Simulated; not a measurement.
# CuSbPbS3 (Bournonite): further runs on the relaxed cell, part 2 of 2

The task, for CuSbPbS3 (Bournonite): see how the gap depends on the functional.

DFT PBE, scalar-relativistic, plane waves, PAW. Earlier steps stand in the parts before. Steps at another level of theory say so in their titles or inputs.

## 3. Level of theory: PBE with spin-orbit coupling

input.yaml reads:

```yaml
crystal:
  lattice:
    - [7.8509730454, 0.0, 0.0]
    - [0.0, 8.3089108213, 0.0]
    - [0.0, 0.0, 9.1003833123]
  atoms:
    - { symbol: Cu, position: [0.2408796423, 0.2770074449, 0.4162144108] }
    - { symbol: Cu, position: [0.7591203577, 0.2770074449, 0.4162144108] }
    - { symbol: Cu, position: [0.7408796423, 0.7229925551, 0.9162144108] }
    - { symbol: Cu, position: [0.2591203577, 0.7229925551, 0.9162144108] }
    - { symbol: Sb, position: [0.5, 0.0717830086, 0.054294363] }
    - { symbol: Sb, position: [0.0, 0.9282169914, 0.554294363] }
    - { symbol: Sb, position: [0.0, 0.5092511439, 0.1581022043] }
    - { symbol: Sb, position: [0.5, 0.4907488561, 0.6581022043] }
    - { symbol: Pb, position: [0.0, 0.0725250164, 1.0038340529] }
    - { symbol: Pb, position: [0.5, 0.9274749836, 0.5038340529] }
    - { symbol: Pb, position: [0.5, 0.5472404494, 0.1792922895] }
    - { symbol: Pb, position: [0.0, 0.4527595506, 0.6792922895] }
    - { symbol: S, position: [0.0, 0.2408742423, 0.276189034] }
    - { symbol: S, position: [0.5, 0.7591257577, 0.776189034] }
    - { symbol: S, position: [0.5, 0.226926002, 0.2906524557] }
    - { symbol: S, position: [0.0, 0.773073998, 0.7906524557] }
    - { symbol: S, position: [0.2361603656, 0.1126256854, 0.6251366158] }
    - { symbol: S, position: [0.7638396344, 0.1126256854, 0.6251366158] }
    - { symbol: S, position: [0.7361603656, 0.8873743146, 0.1251366158] }
    - { symbol: S, position: [0.2638396344, 0.8873743146, 0.1251366158] }
    - { symbol: S, position: [0.2647112658, 0.5521000872, 0.4834267737] }
    - { symbol: S, position: [0.7352887342, 0.5521000872, 0.4834267737] }
    - { symbol: S, position: [0.7647112658, 0.4478999128, 0.9834267737] }
    - { symbol: S, position: [0.2352887342, 0.4478999128, 0.9834267737] }
basis:
  ecutwfc: 420
kpoints:
  mp_grid: { grid: [4, 4, 4] }
  band_path:
    path:
      - [[0.0, 0.0, 0.0], [0.5, 0.0, 0.0], [0.5, 0.5, 0.0], [0.0, 0.5, 0.0], [0.0, 0.0, 0.0], [0.0, 0.0, 0.5], [0.5, 0.0, 0.5], [0.5, 0.5, 0.5], [0.0, 0.5, 0.5], [0.0, 0.0, 0.5]]
      - [[0.5, 0.0, 0.0], [0.5, 0.0, 0.5]]
      - [[0.0, 0.5, 0.0], [0.0, 0.5, 0.5]]
      - [[0.5, 0.5, 0.0], [0.5, 0.5, 0.5]]
    npoints: 10
hamiltonian:
  xc: pbe
scf:
  occupations: { method: gaussian, width: 0.02 }
output:
  forces: true
  stress: true
  eigenvalues: true
  populations: true
  dos: { projected: true, de: 0.02 }
  bader: false
  write_density: true
  write_potential: true
  elf: true
  volumetric_format: npy
magnetization:
  noncollinear: true
  spin_orbit: true
```

Launch:

```bash
> dft run input.yaml --threads 8 --pin off --max-ram 22528MiB --backend cpu --events-out ev --progress --plain --runs-dir out
```

The program printed:

```text
Warning: RAYON_NUM_THREADS=8 ignored (pool sized by the plan → 8); use --threads N
Engine: dft, x86_64-unknown-linux-gnu
Pseudopotentials: kind: paw_fr
Pseudopotential: Cu, paw_fr, valence charge 19, recommended cutoff 420 eV (normal), Cu.paw#standard-fr
Pseudopotential: Sb, paw_fr, valence charge 15, recommended cutoff 420 eV (normal), Sb.paw#standard-fr
Pseudopotential: Pb, paw_fr, valence charge 14, recommended cutoff 420 eV (normal), Pb.paw#standard-fr
Pseudopotential: S, paw_fr, valence charge 6, recommended cutoff 420 eV (normal), S.paw#standard-fr
Functional definition: PBE
  parameter kappa = 0.804
  parameter beta = 0.06672455060314922
  exchange = pbe_x(kappa = kappa, mu = beta*pi^2/3)
  correlation = pbe_c(beta = beta)
non-collinear run that drives no moment, with spin-orbit: no starting moment large enough to seed its density (crystal.atoms[].spin), no starting occupations that ask for one, no magnetisation constraint and no magnetic field, so the semilocal B_xc is pinned to zero
Crystal: 24 atoms, lattice volume = 593.646 Å³
Basis set: ecut = 420 eV, 11619 PW (Γ), exchange–correlation on 108×120×128 points (8 copies of the dense FFT grid, shifted against one another)
Bands: 318, of which v1, the nominal top of the filled ones, is band 264 counted from 1 (263 counted from 0)
Symmetry: 4 space group operations + 4 with time reversal
Magnetic group: BNS 31.124 (UNI 222), of the structure as read, at distance tolerance 8.4e-5 Å
k-points: 27 of 64 (time reversal used)
Projection manifold: j_resolved (fully-relativistic pseudo-atomic orbitals)
Non-local potential: Cu, projectors of the file, l = 0: 3, l = 1: 4, l = 2: 6, l = 3: 2
Non-local potential: Sb, projectors of the file, l = 0: 2, l = 1: 4, l = 2: 4, l = 3: 4
Non-local potential: Pb, projectors of the file, l = 0: 2, l = 1: 4, l = 2: 4, l = 3: 4
Non-local potential: S, projectors of the file, l = 0: 2, l = 1: 4, l = 2: 4
PAW form: soft (Blöchl's): semilocal exchange-correlation on the pseudo side does not see the compensation charge
PAW one-centre angular grid: Cu, 590 points (default); XC on 64 Gauss nodes
PAW one-centre angular grid: Sb, 590 points (default); XC on 96 Gauss nodes
PAW one-centre angular grid: Pb, 590 points (default); XC on 96 Gauss nodes
PAW one-centre angular grid: S, 110 points (default); XC on 64 Gauss nodes
Initial density: superposition of atomic densities (chi_scale 0.1, normalization cell, long waves kept (reshape's long-wave potential 0.07 eV rms))
Initial wavefunctions: pseudopotential atomic-orbital guess
Functional: x = pbe(κ = 0.804, μ = 0.2195149727645171), c = pbe(β = 0.06672455060314922)
SCF iter   1: F=—  HF=-111066.866344 eV  |F-HF|=—  |Δ(HF+E_count)|=         —  Δρ=3.61e-2  dr2=1.76e1  dr2_m=0.00e0 (ungated)  ethr=3.10e-3  |M|=0.00e0 ∫|m|=0.00e0 μB  |m|>n=0.0e0 m-floor=0.0e0 τ_xc=0.0e0  β_m=0.30  ⟨swp⟩=7.0  Hψ=34327  notcnv=0  defer=376
preconditioner: auto → Resta (q_TF=auto, 2.384 Å⁻¹)  ε∞=5.0  [insulator: Δε(μ)=1.325 eV  Ē_g=10.517 eV  σ=0.020 eV  W_gap=1.00  n_scr=140 (ndim 8)  ℏωp=21.1 eV  f_vac=0.023  D(μ)=0.00/eV (n_scr^D=0)  ε∞_Penn≈5.0]
spin=Noncollinear: Resta preconditioning applied to the charge; magnetization (m_x, m_y, m_z) channels mix plain (no charge-response kernel on spin).
SCF iter   2: F=—  HF=-111064.098446 eV  |F-HF|=—  |Δ(HF+E_count)|=    2.77e0  Δρ=2.39e-2  dr2=6.43e0  dr2_m=0.00e0 (ungated)  ethr=3.10e-3  |M|=0.00e0 ∫|m|=0.00e0 μB  |m|>n=0.0e0 m-floor=0.0e0 τ_xc=0.0e0  β_m=0.42  ⟨swp⟩=2.6  Hψ=10556  notcnv=0  defer=1273
SCF iter   3: F=—  HF=-111062.973364 eV  |F-HF|=—  |Δ(HF+E_count)|=    1.13e0  Δρ=1.73e-2  dr2=2.57e0  dr2_m=0.00e0 (ungated)  ethr=2.43e-3  |M|=0.00e0 ∫|m|=0.00e0 μB  |m|>n=0.0e0 m-floor=0.0e0 τ_xc=0.0e0  β_m=0.39  ⟨swp⟩=3.0  Hψ=11765  notcnv=0  defer=1278
SCF iter   4: F=—  HF=-111062.536519 eV  |F-HF|=—  |Δ(HF+E_count)|=   4.37e-1  Δρ=1.11e-2  dr2=5.22e-1  dr2_m=0.00e0 (ungated)  ethr=9.73e-4  |M|=0.00e0 ∫|m|=0.00e0 μB  |m|>n=0.0e0 m-floor=0.0e0 τ_xc=0.0e0  β_m=0.64  ⟨swp⟩=4.3  Hψ=10807  notcnv=0  defer=1278
SCF iter   5: F=—  HF=-111062.513646 eV  |F-HF|=—  |Δ(HF+E_count)|=   2.29e-2  Δρ=2.53e-3  dr2=6.85e-2  dr2_m=0.00e0 (ungated)  ethr=1.98e-4  |M|=0.00e0 ∫|m|=0.00e0 μB  |m|>n=0.0e0 m-floor=0.0e0 τ_xc=0.0e0  β_m=0.59  ⟨swp⟩=2.4  Hψ=10362  notcnv=0  defer=1304
SCF iter   6: F=—  HF=-111062.511832 eV  |F-HF|=—  |Δ(HF+E_count)|=   1.81e-3  Δρ=2.62e-3  dr2=4.41e-2  dr2_m=0.00e0 (ungated)  ethr=2.59e-5  |M|=0.00e0 ∫|m|=0.00e0 μB  |m|>n=0.0e0 m-floor=0.0e0 τ_xc=0.0e0  β_m=0.79  ⟨swp⟩=2.5  Hψ=7464  notcnv=0  defer=1304
SCF iter   7: F=—  HF=-111062.509139 eV  |F-HF|=—  |Δ(HF+E_count)|=   2.69e-3  Δρ=3.51e-4  dr2=8.94e-4  dr2_m=0.00e0 (ungated)  ethr=1.67e-5  |M|=0.00e0 ∫|m|=0.00e0 μB  |m|>n=0.0e0 m-floor=0.0e0 τ_xc=0.0e0  β_m=0.77  ⟨swp⟩=2.4  Hψ=10474  notcnv=0  defer=1304
SCF iter   8: F=—  HF=-111062.509375 eV  |F-HF|=—  |Δ(HF+E_count)|=   2.36e-4  Δρ=3.45e-4  dr2=6.95e-4  dr2_m=0.00e0 (ungated)  ethr=3.39e-7  |M|=0.00e0 ∫|m|=0.00e0 μB  |m|>n=0.0e0 m-floor=0.0e0 τ_xc=0.0e0  β_m=0.88  ⟨swp⟩=2.0  Hψ=11000  notcnv=0  defer=1304
SCF iter   9: F=—  HF=-111062.509341 eV  |F-HF|=—  |Δ(HF+E_count)|=   3.36e-5  Δρ=6.12e-5  dr2=2.52e-5  dr2_m=0.00e0 (ungated)  ethr=2.63e-7  |M|=0.00e0 ∫|m|=0.00e0 μB  |m|>n=0.0e0 m-floor=0.0e0 τ_xc=0.0e0  β_m=0.92  ⟨swp⟩=2.0  Hψ=9978  notcnv=0  defer=1304
SCF iter  10: F=—  HF=-111062.509607 eV  |F-HF|=—  |Δ(HF+E_count)|=   2.66e-4  Δρ=1.29e-5  dr2=1.21e-6  dr2_m=0.00e0 (ungated)  ethr=9.56e-9  |M|=0.00e0 ∫|m|=0.00e0 μB  |m|>n=0.0e0 m-floor=0.0e0 τ_xc=0.0e0  β_m=0.96  ⟨swp⟩=2.0  Hψ=11481  notcnv=0  defer=1304
SCF iter  11: F=—  HF=-111062.509607 eV  |F-HF|=—  |Δ(HF+E_count)|=   3.14e-7  Δρ=6.88e-6  dr2=2.75e-7  dr2_m=0.00e0 (ungated)  ethr=4.60e-10  |M|=0.00e0 ∫|m|=0.00e0 μB  |m|>n=0.0e0 m-floor=0.0e0 τ_xc=0.0e0  β_m=0.97  ⟨swp⟩=2.0  Hψ=11370  notcnv=0  defer=1304
SCF iter  12: F=-111062.509607 eV  HF=-111062.509607 eV  |F-HF|=5.26e-8  |Δ(HF+E_count)|=   4.23e-8  Δρ=3.47e-6  dr2=7.43e-8  dr2_m=0.00e0 (ungated)  ethr=3.79e-11  |M|=0.00e0 ∫|m|=0.00e0 μB  |m|>n=0.0e0 m-floor=0.0e0 τ_xc=0.0e0  ⟨swp⟩=27.3  Hψ=69919  notcnv=0
SCF 1 converged in 12 iterations: F = -111062.509607 eV  dr2 = 7.43e-8
NSCF: frozen V_eff on 124 k-points
SCF converged after 12 iterations
Magnetization: |M| = 0.0000 μB,  M = (+0.0000, +0.0000, +0.0000) μB
Absolute magnetization: 0.0000 μB (∫|m|)
  site 0: m = (+0.0000, +0.0000, +0.0000) μB, |m| = 0.0000 μB  (R = 0.95 Å)
  site 1: m = (+0.0000, +0.0000, +0.0000) μB, |m| = 0.0000 μB  (R = 0.95 Å)
  site 2: m = (+0.0000, +0.0000, +0.0000) μB, |m| = 0.0000 μB  (R = 0.95 Å)
  site 3: m = (+0.0000, +0.0000, +0.0000) μB, |m| = 0.0000 μB  (R = 0.95 Å)
  site 4: m = (+0.0000, +0.0000, +0.0000) μB, |m| = 0.0000 μB  (R = 1.03 Å)
  site 5: m = (+0.0000, +0.0000, +0.0000) μB, |m| = 0.0000 μB  (R = 1.03 Å)
  site 6: m = (+0.0000, +0.0000, +0.0000) μB, |m| = 0.0000 μB  (R = 1.02 Å)
  site 7: m = (+0.0000, +0.0000, +0.0000) μB, |m| = 0.0000 μB  (R = 1.02 Å)
  site 8: m = (+0.0000, +0.0000, +0.0000) μB, |m| = 0.0000 μB  (R = 1.16 Å)
  site 9: m = (+0.0000, +0.0000, +0.0000) μB, |m| = 0.0000 μB  (R = 1.16 Å)
  site 10: m = (+0.0000, +0.0000, +0.0000) μB, |m| = 0.0000 μB  (R = 1.17 Å)
  site 11: m = (+0.0000, +0.0000, +0.0000) μB, |m| = 0.0000 μB  (R = 1.17 Å)
  site 12: m = (+0.0000, +0.0000, +0.0000) μB, |m| = 0.0000 μB  (R = 0.95 Å)
  site 13: m = (+0.0000, +0.0000, +0.0000) μB, |m| = 0.0000 μB  (R = 0.95 Å)
  site 14: m = (+0.0000, +0.0000, +0.0000) μB, |m| = 0.0000 μB  (R = 0.98 Å)
  site 15: m = (+0.0000, +0.0000, +0.0000) μB, |m| = 0.0000 μB  (R = 0.98 Å)
  site 16: m = (+0.0000, +0.0000, +0.0000) μB, |m| = 0.0000 μB  (R = 0.97 Å)
  site 17: m = (+0.0000, +0.0000, +0.0000) μB, |m| = 0.0000 μB  (R = 0.97 Å)
  site 18: m = (+0.0000, +0.0000, +0.0000) μB, |m| = 0.0000 μB  (R = 0.97 Å)
  site 19: m = (+0.0000, +0.0000, +0.0000) μB, |m| = 0.0000 μB  (R = 0.97 Å)
  site 20: m = (+0.0000, +0.0000, +0.0000) μB, |m| = 0.0000 μB  (R = 0.98 Å)
  site 21: m = (+0.0000, +0.0000, +0.0000) μB, |m| = 0.0000 μB  (R = 0.98 Å)
  site 22: m = (+0.0000, +0.0000, +0.0000) μB, |m| = 0.0000 μB  (R = 0.98 Å)
  site 23: m = (+0.0000, +0.0000, +0.0000) μB, |m| = 0.0000 μB  (R = 0.98 Å)
Free energy (F): -111062.509607 eV
Harris-Foulkes:  -111062.509607 eV  (|F-HF|=5.26e-8)
Internal energy: -111062.509607 eV  (E = F + TS)
E sigma→0 (E₀):  -111062.509607 eV
Fermi energy:    7.650041 eV
--- Per-component energies (eV) ---
  E_band       = -3168.209684
  E_kinetic    = 4449.770322
  E_local      = -39715.888450  (includes V_loc(G=0)·N_el)
  E_nonlocal   = 4780.795909
  E_hartree    = 17472.309195
  E_xc         = -2953.581371
  E_vxc        = -2415.918855  (∫ρ·V_xc dr)
  E_paw        = -73962.550209  (= ΣΔE_a)
  E_vpaw       = -5211.629887  (= ΣTr[D̂ρ^β])
  E_aug_tail   = 0.001269  (compensation charges beyond the density's cutoff)
  E_ewald      = -21133.366272
  E_smearing   = -0.000000  (= −TS)
  E_closure    = 0.000000  (closes the sum)
  Σ components = -111062.509607   (vs F -111062.509607, Δ=0.00e0)
--- Forces (eV/Å), atoms counted from 1 ---
  atom   1  Cu    -0.00452533     0.00067790     0.00930183
  atom   2  Cu     0.00452533     0.00067790     0.00930183
  atom   3  Cu    -0.00452533    -0.00067790     0.00930183
  atom   4  Cu     0.00452533    -0.00067790     0.00930183
  atom   5  Sb     0.00000000     0.00552596    -0.01185085
  atom   6  Sb     0.00000000    -0.00552596    -0.01185085
  atom   7  Sb     0.00000000     0.00954965    -0.00157847
  atom   8  Sb     0.00000000    -0.00954965    -0.00157847
  atom   9  Pb     0.00000000    -0.00765682     0.06353313
  atom  10  Pb     0.00000000     0.00765682     0.06353313
  atom  11  Pb     0.00000000    -0.06657514    -0.03912756
  atom  12  Pb    -0.00000000     0.06657514    -0.03912756
  atom  13  S      0.00000000    -0.00959286    -0.00411420
  atom  14  S      0.00000000     0.00959286    -0.00411420
  atom  15  S      0.00000000     0.05126157     0.00324718
  atom  16  S      0.00000000    -0.05126157     0.00324718
  atom  17  S      0.03387822    -0.01823616    -0.03518099
  atom  18  S     -0.03387822    -0.01823616    -0.03518099
  atom  19  S      0.03387822     0.01823616    -0.03518099
  atom  20  S     -0.03387822     0.01823616    -0.03518099
  atom  21  S     -0.03003013    -0.03425654     0.02082530
  atom  22  S      0.03003013    -0.03425654     0.02082530
  atom  23  S     -0.03003013     0.03425654     0.02082530
  atom  24  S      0.03003013     0.03425654     0.02082530
  max |Σ_I F_I| component: 3.00e-6 eV/Å
--- Stress (GPa, compression-positive) ---
       -0.102600       0.000000       0.000000
        0.000000       0.008404       0.000000
        0.000000       0.000000      -0.017860
  P = ⅓ Tr σ = -0.0374 GPa (-0.374 kbar)
--- Band table (eV; the first three rows and the last of 27) ---
[... 4 lines left out ...]
--- Löwdin populations: 24 sites ---
  site symbol       q [e]
     0     Cu     18.3900
     1     Cu     18.3900
     2     Cu     18.3900
     3     Cu     18.3900
     4     Sb     14.2872
     5     Sb     14.2872
     6     Sb     14.3017
     7     Sb     14.3017
     8     Pb     13.5076
     9     Pb     13.5076
    10     Pb     13.5344
    11     Pb     13.5344
    12      S      6.4924
    13      S      6.4924
    14      S      6.4942
    15      S      6.4942
    16      S      6.4612
    17      S      6.4612
    18      S      6.4612
    19      S      6.4612
    20      S      6.4743
    21      S      6.4743
    22      S      6.4743
    23      S      6.4743
  spilling = 0.005543 (of n_electrons = 264.000000)
```

It took 13 min on 8 threads of AMD EPYC 9R45 (Zen 5), shared host; peak memory 20 GiB.

Site by site:

```
atom  Löwdin electrons
 Cu1             18.39
 Cu2             18.39
 Cu3             18.39
 Cu4             18.39
 Sb5             14.29
 Sb6             14.29
 Sb7             14.30
 Sb8             14.30
 Pb9             13.51
Pb10             13.51
Pb11             13.53
Pb12             13.53
 S13              6.49
 S14              6.49
 S15              6.49
 S16              6.49
 S17              6.46
 S18              6.46
 S19              6.46
 S20              6.46
 S21              6.47
 S22              6.47
 S23              6.47
 S24              6.47
```

The Löwdin counts miss 1.46 of the 264 electrons, which the atomic orbitals do not span, so they are no charges.

bands.tsv at the labelled points (eV, zero at the valence-band top; the bands nearest the gap):

```
point  band 261  band 262  band 263  band 264  band 265  band 266  band 267  band 268
    Γ     -0.20     -0.20      0.00      0.00      0.46      0.46      0.74      0.74
    X     -0.57     -0.57     -0.55     -0.55      1.09      1.09      1.26      1.26
    S     -0.41     -0.41     -0.38     -0.38      1.29      1.29      1.46      1.46
    Y     -0.19     -0.19     -0.15     -0.15      0.68      0.68      0.98      0.98
    Γ     -0.20     -0.20      0.00      0.00      0.46      0.46      0.74      0.74
    Z     -0.18     -0.18     -0.18     -0.18      1.19      1.19      1.19      1.19
    U     -0.39     -0.39     -0.36     -0.36      1.17      1.17      1.37      1.37
    R     -0.48     -0.48     -0.46     -0.46      1.17      1.17      1.21      1.21
    T     -0.17     -0.17     -0.17     -0.17      0.88      0.88      0.88      0.88
    Z     -0.18     -0.18     -0.18     -0.18      1.19      1.19      1.19      1.19
    X     -0.57     -0.57     -0.55     -0.55      1.09      1.09      1.26      1.26
    U     -0.39     -0.39     -0.36     -0.36      1.17      1.17      1.37      1.37
    Y     -0.19     -0.19     -0.15     -0.15      0.68      0.68      0.98      0.98
    T     -0.17     -0.17     -0.17     -0.17      0.88      0.88      0.88      0.88
    S     -0.41     -0.41     -0.38     -0.38      1.29      1.29      1.46      1.46
    R     -0.48     -0.48     -0.46     -0.46      1.17      1.17      1.21      1.21
```

Highest filled and lowest empty level along the path:

```
distance (1/Å)  highest filled (eV)  lowest empty (eV)
          0.00                 0.00               0.46
          0.16                -0.20               0.66
          0.32                -0.48               1.06
          0.48                -0.54               1.13
          0.63                -0.45               1.27
          0.78                -0.38               1.29
          0.94                -0.27               0.78
          1.10                -0.16               0.60
          1.25                -0.11               0.59
          1.41                -0.03               0.40
          1.56                 0.00               0.46
          1.69                -0.04               0.66
          1.83                -0.13               1.04
          1.98                -0.19               1.08
          2.14                -0.28               1.02
          2.30                -0.36               1.17
          2.45                -0.38               1.05
          2.60                -0.44               1.09
          2.76                -0.44               1.18
          2.92                -0.31               1.08
          3.08                -0.17               0.88
          3.23                -0.17               1.01
          3.38                -0.18               1.16
          3.49                -0.54               1.08
          3.63                -0.47               1.11
          3.77                -0.37               1.16
          3.87                -0.15               0.72
          4.01                -0.16               0.81
          4.15                -0.17               0.88
          4.25                -0.41               1.20
          4.39                -0.45               1.11
```

Counts of states by energy window (eV from the valence-band top), total and by projection:

```
from  to  total  Cu 3d  Sb 5p  Pb 6p   S 3p
  -8  -7   4.62   0.05   0.05   0.04   0.75
  -7  -6   0.00   0.00   0.00   0.00   0.00
  -6  -5   5.04   0.15   0.95   0.26   3.01
  -5  -4  16.45   1.05   2.72   1.19   9.98
  -4  -3  25.20   5.55   1.73   1.42  15.20
  -3  -2  21.82   6.63   1.34   1.19  10.89
  -2  -1  24.93  16.11   1.12   0.74   5.74
  -1   0  18.56   9.24   0.52   0.44   7.47
   0   1   1.30   0.05   0.18   0.63   0.25
   1   2  11.56   0.28   3.23   3.68   2.74
   2   3  14.49   0.21   4.76   3.57   3.84
   3   4  14.83   0.09   3.96   4.72   3.68
```

The solved bands begin to run out at 4.9 eV, so nothing above is shown.

A further 147 or so states lie below the table's range.

Density in a lattice plane of the grid's cell (edges 8.31 and 9.10 Å, at 0.000 of the third edge), which holds Sb and Pb and S.

Ten even steps from ' ' (0.01 e/Å³) to '@' (21.29 e/Å³):
```
  ..::..                                    
                                            
                                            
                                            
                    ..                      
                  ::==::                    
                  ::--::                    
                    ..                ..----
..                                    ::%%##
                                        ::::
                                            
                                            
                                            
                                            
                                            
                    ..==::                  
                    --@@++..                
                      ::..                  
  ::::..                                    
..--==..                                    
```
Columns run along the first of these edges and rows up along the second, over one cell in 22 and 20 even steps from the bottom left corner. Atoms in the plane (fractional): Sb at (0.93, 0.55), Sb at (0.51, 0.16), Pb at (0.07, 0.00), Pb at (0.45, 0.68), S at (0.24, 0.28), S at (0.77, 0.79).

ELF in the same plane.

Ten even steps from '0' (0.00) to '9' (0.89):
```
4114541000000001233114
4555530000000025788622
2444310011110158879961
0000001344432279404983
0000002454344279736973
2100003540004348999853
2210002440014323565333
2221001344344200133200
1321000123332100254100
3320000000000000276301
5310122100000000278755
5103677520000000048998
0037998862011110002443
0179712774357874000000
0279823884344698200000
0148998973100478300000
1223677642000267200000
3443222222211455100012
4113420012223331000013
2001441001222100000024
```
Columns run along the first of these edges and rows up along the second, over one cell in 22 and 20 even steps from the bottom left corner. Atoms in the plane (fractional): Sb at (0.93, 0.55), Sb at (0.51, 0.16), Pb at (0.07, 0.00), Pb at (0.45, 0.68), S at (0.24, 0.28), S at (0.77, 0.79).

Both are smooth fields of the valence electrons: close to the nuclei they are not physical.

Maxima of ELF outside the ion cores: 0.92 beside S, off the lines to its neighbours, 0.8 Å from S; 0.91 in the shell around S, 0.8 Å from S; 0.89 on the S–Cu line, 0.7 Å from S.

## 4. The levels side by side

```
                       level  gap (eV)  pressure (GPa)  CPU time  against the first
                         PBE      0.69             0.0    19 min                × 1
                      r2SCAN      0.93            -1.5    28 min              × 1.5
PBE with spin-orbit coupling      0.39             0.0     1.7 h              × 5.5
```

All at the geometry relaxed with the first. The spin-orbit run may use another mesh or path, so its gap and time are not quite like for like.

## 5. Results

What follows sums up all 2 parts.

```
                          quantity                          value
                      gap (r2SCAN)  0.93 eV, indirect on the path
gap (PBE with spin-orbit coupling)  0.39 eV, indirect on the path
```

In words: The gap runs from 0.39 eV with PBE with spin-orbit coupling to 0.93 eV with r2SCAN. Spin-orbit coupling moves it by -0.30 eV. At this fixed cell r2SCAN gives -1.5 GPa, so it would relax to a smaller volume. PBE with spin-orbit coupling cost 5.5 times the CPU time of PBE on a shared host. Only the runs so marked include spin-orbit coupling; the others lack it, which matters for elements this heavy.
